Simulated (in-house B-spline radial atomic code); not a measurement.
# Rf⁶⁸⁺: excited configurations

Wanted: excitation energies of Rf⁶⁸⁺ as differences of total energies (ΔSCF).

The numbers are computed with in-house B-spline radial atomic code version 1 (Dirac-Hartree-Fock, average of configuration, Fermi nucleus, basis-set limit), except any that are marked as measured or tabulated.

### Step 1. What is computed

| Item | Value |
| --- | --- |
| element | rutherfordium (Z = 104) |
| charge | +68 |
| electrons | 36 |
| configuration | [Ar] 3d10 4s2 4p6 |
| Hamiltonian | Dirac-Coulomb |
| nucleus | Fermi, rms radius 5.953 fm |

The outer shells:

[Ar] 3d10 4s2 4p6
```
[Ar] core
3d [↑↓][↑↓][↑↓][↑↓][↑↓]
4s [↑↓]
4p [↑↓][↑↓][↑↓]
```

The run's settings:

```ini
Z = 104
electrons = 36.0
configuration = [Ar] 3d10 4s2 4p6
hamiltonian = dirac
method = hf
spin_polarised = False
nucleus = fermi
rms_radius = 5.953235317554127
mass_number = 267
atomic_mass = 267.121787
speed_of_light = 137.035999084
```

From the earlier run of the reference: total energy -34592.369725 hartree. Levels, eight at most:

| orbital | occupation | energy (eV) | <r> (bohr) |
| --- | --- | --- | --- |
| 3s1/2 | 2 | -12450.6 | 0.1196 |
| 3p1/2 | 2 | -12011.5 | 0.1113 |
| 3p3/2 | 4 | -10221.6 | 0.1312 |
| 3d3/2 | 4 | -9568.82 | 0.1124 |
| 3d5/2 | 6 | -9234.41 | 0.1180 |
| 4s1/2 | 2 | -5957.79 | 0.2405 |
| 4p1/2 | 2 | -5744.29 | 0.2350 |
| 4p3/2 | 4 | -5132.33 | 0.2637 |

### Step 2. Configuration [Ar] 3d10 4s2 4p5 6d1

Settings: those of step 1 with these lines changed.

```diff
@@ -2,3 +2,3 @@
 electrons = 36.0
-configuration = [Ar] 3d10 4s2 4p6
+configuration = [Ar] 3d10 4s2 4p5 6d1
 hamiltonian = dirac
```

Results of the run (chosen fields of its result record, rounded):

```text
status: converged
scf [iteration, energy, orbital gradient]:
  - [1, -34293.693909, 17.7]
  - [2, -34467.0736076, 1.76]
  - [3, -34468.9719025, 0.778]
  - [4, -34469.3459215, 0.344]
  - [5, -34469.4357367, 0.0393]
  - [6, -34469.4369881, 0.00022]
  - [7, -34469.4369882, 2.93e-06]
  - [8, -34469.4369882, 5.42e-08]
energy [hartree]: {"total": -34469.4369882, "kinetic": 46948.1518081, "nuclear": -86447.2547829, "coulomb": 5433.64360575, "exact_exchange": -403.977619109}
breit [hartree]: {"gaunt": 62.69846, "retardation": -6.252001, "frequency_dependence": -1.809811}
qed [hartree]: {"self_energy": 59.22104, "uehling": -18.24058, "wichmann_kroll": 1.096141}
recoil [hartree]: 0.04009921
total_with_corrections [hartree]: -34372.6836311
orbitals [hartree, bohr; first row names the columns]:
  - ["name", "occ", "eps", "<r>"]
  - ["1s1/2", 2.0, -5973.326, 0.011244]
  - ["2s1/2", 2.0, -1310.403, 0.046174]
  - ["2p1/2", 2.0, -1274.3376, 0.036629]
  - ["2p3/2", 4.0, -1009.1457, 0.048543]
  - ["3s1/2", 2.0, -459.84819, 0.11954]
  - ["3p1/2", 2.0, -443.72681, 0.11137]
  - ["3p3/2", 4.0, -377.85656, 0.13123]
  - ["3d3/2", 4.0, -353.99478, 0.11229]
  - ["3d5/2", 6.0, -341.67911, 0.11791]
  - ["4s1/2", 2.0, -220.37135, 0.23989]
  - ["4p1/2", 1.6667, -212.77888, 0.2343]
  - ["4p3/2", 3.3333, -190.17174, 0.26274]
  - ["6d3/2", 0.4, -73.810781, 0.65871]
  - ["6d5/2", 0.6, -72.701442, 0.66949]
sum_r [bohr^k]: {"-1": 831.6486, "1": 4.936882, "2": 1.313397}
energy_minus_base [hartree]: 122.932737
energy_minus_base_with_corrections [hartree]: 122.638411
```

It took 0.44 s on 1 thread, shared host.

energy_minus_base is the energy less that of the reference run.

### Step 3. [Ar] 3d9 4s2 4p6 7f1

Settings: those of step 2 with these lines changed.

```diff
@@ -2,3 +2,3 @@
 electrons = 36.0
-configuration = [Ar] 3d10 4s2 4p5 6d1
+configuration = [Ar] 3d9 4s2 4p6 7f1
 hamiltonian = dirac
```

Main fields:

```text
status: converged
scf [iteration, energy, orbital gradient]:
  - [1, -34125.5156563, 16.5]
  - [2, -34297.4209918, 1.31]
  - [3, -34298.9175857, 0.588]
  - [4, -34299.2195928, 0.265]
  - [5, -34299.2948516, 0.027]
  - [6, -34299.2956782, 0.000131]
  - [7, -34299.2956782, 5.17e-06]
  - [8, -34299.2956782, 6.94e-08]
energy [hartree]: {"total": -34299.2956782, "kinetic": 46810.3243534, "nuclear": -86029.5084545, "coulomb": 5316.67838478, "exact_exchange": -396.789961934}
breit [hartree]: {"gaunt": 62.4684, "retardation": -6.228072, "frequency_dependence": -1.824728}
qed [hartree]: {"self_energy": 59.29478, "uehling": -18.25738, "wichmann_kroll": 1.097297}
recoil [hartree]: 0.04010977
total_with_corrections [hartree]: -34202.7052674
orbitals [hartree, bohr; first row names the columns]:
  - ["name", "occ", "eps", "<r>"]
  - ["1s1/2", 2.0, -5977.6617, 0.011245]
  - ["2s1/2", 2.0, -1315.006, 0.046162]
  - ["2p1/2", 2.0, -1278.9574, 0.036618]
  - ["2p3/2", 4.0, -1013.7037, 0.048514]
  - ["3s1/2", 2.0, -462.92043, 0.11926]
  - ["3p1/2", 2.0, -446.92335, 0.11098]
  - ["3p3/2", 4.0, -380.65438, 0.13068]
  - ["3d3/2", 3.6, -357.42419, 0.11183]
  - ["3d5/2", 5.4, -345.00097, 0.11741]
  - ["4s1/2", 2.0, -222.04053, 0.23902]
  - ["4p1/2", 2.0, -214.27792, 0.23343]
  - ["4p3/2", 4.0, -191.42984, 0.2618]
  - ["7f5/2", 0.42857, -51.088889, 0.92492]
  - ["7f7/2", 0.57143, -50.843253, 0.93006]
sum_r [bohr^k]: {"-1": 827.6322, "1": 5.321909, "2": 1.838975}
energy_minus_base [hartree]: 293.074047
energy_minus_base_with_corrections [hartree]: 292.616775
```

It took 0.55 s on 1 thread, shared host.

### Step 4. Run with [Ar] 3d10 4s2 4p5 5p1

Settings: those of step 3 with these lines changed.

```diff
@@ -2,3 +2,3 @@
 electrons = 36.0
-configuration = [Ar] 3d9 4s2 4p6 7f1
+configuration = [Ar] 3d10 4s2 4p5 5p1
 hamiltonian = dirac
```

Main fields:

```text
status: converged
scf [iteration, energy, orbital gradient]:
  - [1, -34338.2356884, 18.0]
  - [2, -34511.4039987, 1.86]
  - [3, -34513.2509626, 0.825]
  - [4, -34513.6143377, 0.366]
  - [5, -34513.7016442, 0.0401]
  - [6, -34513.7028463, 0.000177]
  - [7, -34513.7028463, 4.83e-06]
  - [8, -34513.7028463, 4.2e-08]
energy [hartree]: {"total": -34513.7028463, "kinetic": 47007.1447239, "nuclear": -86580.7924392, "coulomb": 5464.53698009, "exact_exchange": -404.592111122}
breit [hartree]: {"gaunt": 62.81614, "retardation": -6.269412, "frequency_dependence": -1.816986}
qed [hartree]: {"self_energy": 59.24374, "uehling": -18.24399, "wichmann_kroll": 1.096414}
recoil [hartree]: 0.0401228
total_with_corrections [hartree]: -34416.8368112
orbitals [hartree, bohr; first row names the columns]:
  - ["name", "occ", "eps", "<r>"]
  - ["1s1/2", 2.0, -5972.1325, 0.011244]
  - ["2s1/2", 2.0, -1309.4201, 0.046176]
  - ["2p1/2", 2.0, -1273.3248, 0.036631]
  - ["2p3/2", 4.0, -1008.1782, 0.048546]
  - ["3s1/2", 2.0, -459.00136, 0.11956]
  - ["3p1/2", 2.0, -442.8776, 0.11138]
  - ["3p3/2", 4.0, -377.02874, 0.13125]
  - ["3d3/2", 4.0, -353.13434, 0.11231]
  - ["3d5/2", 6.0, -340.82545, 0.11794]
  - ["4s1/2", 2.0, -219.67484, 0.23999]
  - ["4p1/2", 1.6667, -212.08478, 0.23438]
  - ["4p3/2", 3.3333, -189.50685, 0.2629]
  - ["5p1/2", 0.33333, -124.15891, 0.40446]
  - ["5p3/2", 0.66667, -114.04102, 0.44183]
sum_r [bohr^k]: {"-1": 832.9327, "1": 4.702362, "2": 1.022542}
energy_minus_base [hartree]: 78.6668791
energy_minus_base_with_corrections [hartree]: 78.4852307
```

Run time: 0.42 s. Hardware: 1 thread, shared host.

### Step 5. [Ar] 3d10 4s2 4p5 7p1

Settings: those of step 4 with these lines changed.

```diff
@@ -2,3 +2,3 @@
 electrons = 36.0
-configuration = [Ar] 3d10 4s2 4p5 5p1
+configuration = [Ar] 3d10 4s2 4p5 7p1
 hamiltonian = dirac
```

Main fields:

```text
status: converged
scf [iteration, energy, orbital gradient]:
  - [1, -34276.2046827, 17.8]
  - [2, -34450.2702935, 1.79]
  - [3, -34452.0297255, 0.794]
  - [4, -34452.3785735, 0.353]
  - [5, -34452.4632784, 0.038]
  - [6, -34452.4643769, 0.00019]
  - [7, -34452.4643769, 4.68e-06]
  - [8, -34452.4643769, 5.63e-08]
energy [hartree]: {"total": -34452.4643769, "kinetic": 46935.1459633, "nuclear": -86400.2348867, "coulomb": 5416.51927763, "exact_exchange": -403.894731111}
breit [hartree]: {"gaunt": 62.70531, "retardation": -6.251447, "frequency_dependence": -1.812277}
qed [hartree]: {"self_energy": 59.22942, "uehling": -18.24226, "wichmann_kroll": 1.096264}
recoil [hartree]: 0.04009233
total_with_corrections [hartree]: -34355.6992722
orbitals [hartree, bohr; first row names the columns]:
  - ["name", "occ", "eps", "<r>"]
  - ["1s1/2", 2.0, -5973.8147, 0.011244]
  - ["2s1/2", 2.0, -1310.9391, 0.046174]
  - ["2p1/2", 2.0, -1274.8711, 0.036628]
  - ["2p3/2", 4.0, -1009.6827, 0.048542]
  - ["3s1/2", 2.0, -460.34018, 0.11953]
  - ["3p1/2", 2.0, -444.22641, 0.11135]
  - ["3p3/2", 4.0, -378.34126, 0.13121]
  - ["3d3/2", 4.0, -354.48996, 0.11227]
  - ["3d5/2", 6.0, -342.17023, 0.1179]
  - ["4s1/2", 2.0, -220.79389, 0.23983]
  - ["4p1/2", 1.6667, -213.20472, 0.23423]
  - ["4p3/2", 3.3333, -190.58375, 0.26264]
  - ["7p1/2", 0.33333, -58.383314, 0.8729]
  - ["7p3/2", 0.66667, -55.065857, 0.9264]
sum_r [bohr^k]: {"-1": 831.1965, "1": 5.179456, "2": 1.737823}
energy_minus_base [hartree]: 139.905348
energy_minus_base_with_corrections [hartree]: 139.62277
```

Wall time 0.44 s (1 thread, shared host).

### Step 6. Run with [Ar] 3d9 4s2 4p6 7g1

Settings: those of step 5 with these lines changed.

```diff
@@ -2,3 +2,3 @@
 electrons = 36.0
-configuration = [Ar] 3d10 4s2 4p5 7p1
+configuration = [Ar] 3d9 4s2 4p6 7g1
 hamiltonian = dirac
```

Main fields:

```text
status: converged
scf [iteration, energy, orbital gradient]:
  - [1, -34124.0975846, 16.5]
  - [2, -34296.0214622, 1.31]
  - [3, -34297.5195541, 0.587]
  - [4, -34297.8217796, 0.265]
  - [5, -34297.8970722, 0.027]
  - [6, -34297.8979, 0.000129]
  - [7, -34297.8979, 5.16e-06]
  - [8, -34297.8979, 6.65e-08]
energy [hartree]: {"total": -34297.8979, "kinetic": 46808.7882055, "nuclear": -86026.6757154, "coulomb": 5316.67147865, "exact_exchange": -396.681868781}
breit [hartree]: {"gaunt": 62.45948, "retardation": -6.225722, "frequency_dependence": -1.824845}
qed [hartree]: {"self_energy": 59.29539, "uehling": -18.25753, "wichmann_kroll": 1.097307}
recoil [hartree]: 0.040126
total_with_corrections [hartree]: -34201.3136982
orbitals [hartree, bohr; first row names the columns]:
  - ["name", "occ", "eps", "<r>"]
  - ["1s1/2", 2.0, -5977.691, 0.011245]
  - ["2s1/2", 2.0, -1315.0372, 0.046162]
  - ["2p1/2", 2.0, -1278.9887, 0.036617]
  - ["2p3/2", 4.0, -1013.7343, 0.048514]
  - ["3s1/2", 2.0, -462.91598, 0.11926]
  - ["3p1/2", 2.0, -446.92327, 0.11098]
  - ["3p3/2", 4.0, -380.64259, 0.13067]
  - ["3d3/2", 3.6, -357.42366, 0.11182]
  - ["3d5/2", 5.4, -344.99752, 0.1174]
  - ["4s1/2", 2.0, -221.99944, 0.23901]
  - ["4p1/2", 2.0, -214.23805, 0.23342]
  - ["4p3/2", 4.0, -191.38779, 0.26179]
  - ["7g7/2", 0.44444, -49.612613, 0.89525]
  - ["7g9/2", 0.55556, -49.500951, 0.89785]
sum_r [bohr^k]: {"-1": 827.6049, "1": 5.290503, "2": 1.776324}
energy_minus_base [hartree]: 294.471825
energy_minus_base_with_corrections [hartree]: 294.008344
```

Run time: 0.61 s. Hardware: 1 thread, shared host.

### Step 7. The excitation energies

| net move | configuration | energy above the reference (eV) | with Breit, QED, recoil (eV) | largest <r> (bohr) |
| --- | --- | --- | --- | --- |
| 4p → 5p | [Ar] 3d10 4s2 4p5 5p1 | 2140.63 | 2135.69 | 0.442 |
| 4p → 6d | [Ar] 3d10 4s2 4p5 6d1 | 3345.17 | 3337.16 | 0.669 |
| 4p → 7p | [Ar] 3d10 4s2 4p5 7p1 | 3807.02 | 3799.33 | 0.926 |
| 3d → 7f | [Ar] 3d9 4s2 4p6 7f1 | 7974.95 | 7962.51 | 0.930 |
| 3d → 7g | [Ar] 3d9 4s2 4p6 7g1 | 8012.99 | 8000.37 | 0.898 |

Quantum defects of the promoted electron, δ = n − ζ/√(−2ε) with ζ = 69 and ε its orbital energy in hartree:

| promotion | δ |
| --- | --- |
| 4p → 5p | 0.497 |
| 4p → 6d | 0.295 |
| 4p → 7p | 0.490 |
| 3d → 7f | 0.165 |
| 3d → 7g | 0.069 |

At the bottom stands 4p → 5p (2140.63 eV), at the top 3d → 7g (8012.99 eV). Koopmans' estimate of the ionisation threshold is 5132.33 eV; 2 configurations exceed it by over 2 % and could autoionise. Of those tabulated, the defect is largest for 5p (0.50) and least for 7g (0.07); at this charge much of the defect is relativistic. Two partly filled shells share a symmetry and can mix in the average, which may lower the energy, for: 4p → 5p; 4p → 7p. These are averages over configurations, without correlation, not spectroscopic levels.
